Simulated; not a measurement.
# Ionisation of Ar⁺: one atom, several choices of relativity

Aim: the ionisation energy of Ar⁺ ([Ne] 3s2 3p5) to Ar²⁺ ([Ne] 3s2 3p4) for each choice of relativity, and which comes nearest the tabulated value.

Method: Kohn-Sham, PBE, spin-unpolarised, spherical densities. Code: a radial shooting solver on a logarithmic mesh, Libxc functionals.

## (1) What is computed

| Quantity | Value |
| --- | --- |
| element | argon (Z = 18) |
| charge | +1 |
| electrons | 17 |
| configuration | [Ne] 3s2 3p5 |
| ion | Ar²⁺, [Ne] 3s2 3p4 |
| choices | non-relativistic; scalar-relativistic; Dirac, 2j+1 shares; Dirac, low j first; scalar-relativistic, finite nucleus; Dirac, 2j+1 shares, finite nucleus; Dirac, c × 10; Dirac, c × 0.75; Dirac, c × 100 |

## (2) non-relativistic: Ar⁺

The run's settings:

```text
Z 18
configuration [Ne] 3s2 3p5
relativity non-relativistic
functional pbe,pbe
spin unpolarised
nucleus point
```

The run is started by

```
$ python run_ks.py task.json out
```

The same process makes all the runs of this session.

## (3) non-relativistic: Ar²⁺

The run's settings:

```text
Z 18
configuration [Ne] 3s2 3p4
relativity non-relativistic
functional pbe,pbe
spin unpolarised
nucleus point
```

## (4) scalar-relativistic: Ar⁺

The run's settings:

```text
Z 18
configuration [Ne] 3s2 3p5
relativity scalar-relativistic
functional pbe,pbe
spin unpolarised
nucleus point
c 137.035999084
```

## (5) scalar-relativistic: Ar²⁺

The run's settings:

```text
Z 18
configuration [Ne] 3s2 3p4
relativity scalar-relativistic
functional pbe,pbe
spin unpolarised
nucleus point
c 137.035999084
```

## (6) Dirac, 2j+1 shares: Ar⁺

The run's settings:

```text
Z 18
configuration [Ne] 3s2 3p5
relativity Dirac
functional pbe,pbe
spin unpolarised
j_filling average
nucleus point
c 137.035999084
```

## (7) Dirac, 2j+1 shares: Ar²⁺

Changes since step 6:

```diff
@@ -1,3 +1,3 @@
 Z 18
-configuration [Ne] 3s2 3p5
+configuration [Ne] 3s2 3p4
 relativity Dirac
```

## (8) Dirac, low j first: Ar⁺

The run's settings:

```text
Z 18
configuration [Ne] 3s2 3p5
relativity Dirac
functional pbe,pbe
spin unpolarised
j_filling energy
nucleus point
c 137.035999084
```

## (9) Dirac, low j first: Ar²⁺

Changes since step 8:

```diff
@@ -1,3 +1,3 @@
 Z 18
-configuration [Ne] 3s2 3p5
+configuration [Ne] 3s2 3p4
 relativity Dirac
```

## (10) scalar-relativistic, finite nucleus: Ar⁺

The run's settings:

```text
Z 18
configuration [Ne] 3s2 3p5
relativity scalar-relativistic
functional pbe,pbe
spin unpolarised
nucleus finite rms 3.4274 fm
c 137.035999084
```

## (11) scalar-relativistic, finite nucleus: Ar²⁺

Changes since step 10:

```diff
@@ -1,3 +1,3 @@
 Z 18
-configuration [Ne] 3s2 3p5
+configuration [Ne] 3s2 3p4
 relativity scalar-relativistic
```

## (12) Dirac, 2j+1 shares, finite nucleus: Ar⁺

The run's settings:

```text
Z 18
configuration [Ne] 3s2 3p5
relativity Dirac
functional pbe,pbe
spin unpolarised
j_filling average
nucleus finite rms 3.4274 fm
c 137.035999084
```

## (13) Dirac, 2j+1 shares, finite nucleus: Ar²⁺

Changes since step 12:

```diff
@@ -1,3 +1,3 @@
 Z 18
-configuration [Ne] 3s2 3p5
+configuration [Ne] 3s2 3p4
 relativity Dirac
```

## (14) Dirac, c × 10: Ar⁺

The run's settings:

```text
Z 18
configuration [Ne] 3s2 3p5
relativity Dirac
functional pbe,pbe
spin unpolarised
j_filling average
nucleus point
c 1370.35999
```

## (15) Dirac, c × 10: Ar²⁺

Changes since step 14:

```diff
@@ -1,3 +1,3 @@
 Z 18
-configuration [Ne] 3s2 3p5
+configuration [Ne] 3s2 3p4
 relativity Dirac
```

## (16) Dirac, c × 0.75: Ar⁺

The run's settings:

```text
Z 18
configuration [Ne] 3s2 3p5
relativity Dirac
functional pbe,pbe
spin unpolarised
j_filling average
nucleus point
c 102.777
```

## (17) Dirac, c × 0.75: Ar²⁺

Changes since step 16:

```diff
@@ -1,3 +1,3 @@
 Z 18
-configuration [Ne] 3s2 3p5
+configuration [Ne] 3s2 3p4
 relativity Dirac
```

## (18) Dirac, c × 100: Ar⁺

The run's settings:

```text
Z 18
configuration [Ne] 3s2 3p5
relativity Dirac
functional pbe,pbe
spin unpolarised
j_filling average
nucleus point
c 13703.59991
```

## (19) Dirac, c × 100: Ar²⁺

Changes since step 18:

```diff
@@ -1,3 +1,3 @@
 Z 18
-configuration [Ne] 3s2 3p5
+configuration [Ne] 3s2 3p4
 relativity Dirac
```

What does the calculation give? Wanted: for each run, relativity; E(Ar⁺); Δ-SCF; −ε(HOMO); <r> HOMO; error.

**Answer**, as computed:

| relativity | E(Ar⁺) (hartree) | Δ-SCF (eV) | −ε(HOMO) (eV) | <r> HOMO (bohr) | error (eV) | time, both runs |
| --- | --- | --- | --- | --- | --- | --- |
| non-relativistic | -526.75542 | 28.671 | 22.132 | 1.554 | +1.04 | 0.15 s |
| scalar-relativistic | -528.63978 | 28.659 | 22.119 | 1.553 | +1.03 | 0.16 s |
| Dirac, 2j+1 shares | -528.64196 | 28.660 | 22.051 | 1.556 | +1.03 | 0.18 s |
| Dirac, low j first | -528.64439 | 28.577 | 22.043 | 1.556 | +0.95 | 0.18 s |
| scalar-relativistic, finite nucleus | -528.63909 | 28.659 | 22.119 | 1.553 | +1.03 | 0.15 s |
| Dirac, 2j+1 shares, finite nucleus | -528.64127 | 28.660 | 22.051 | 1.556 | +1.03 | 0.17 s |
| Dirac, c × 10 | -526.77413 | 28.671 | 22.131 | 1.554 | +1.04 | 0.18 s |
| Dirac, c × 0.75 | -530.13170 | 28.651 | 21.988 | 1.557 | +1.02 | 0.19 s |
| Dirac, c × 100 | -526.75561 | 28.671 | 22.132 | 1.554 | +1.04 | 0.19 s |

The NIST Atomic Spectra Database lists 27.630 eV (measured). The smallest miss is that of Dirac, low j first (+0.95 eV), the largest that of non-relativistic (+1.04 eV). Runs with a scaled speed of light are not ranked. The ionisation energies span 0.09 eV, the total energies of Ar⁺ 91.9 eV (scaled speeds of light included): most of the change in the total cancels in the difference. From the non-relativistic level to Dirac, 2j+1 shares, finite nucleus the 1s level goes from -3120.8 to -3134.2 eV and the ionisation energy moves by -0.01 eV. Levels marked c × scale the speed of light and are no model of nature. Spin polarisation and multiplet splitting of open shells are left out at every level.

**Sources of the measured values.**

From NIST Atomic Spectra Database: ionisation energy of Ar⁺ 27.6297 eV.

Time and hardware: 18 timed runs behind this needed 0.07 to 0.1 s of wall time each (median 0.09 s), on one thread of Arm Neoverse N1. The hosts were shared, so the times are rough.
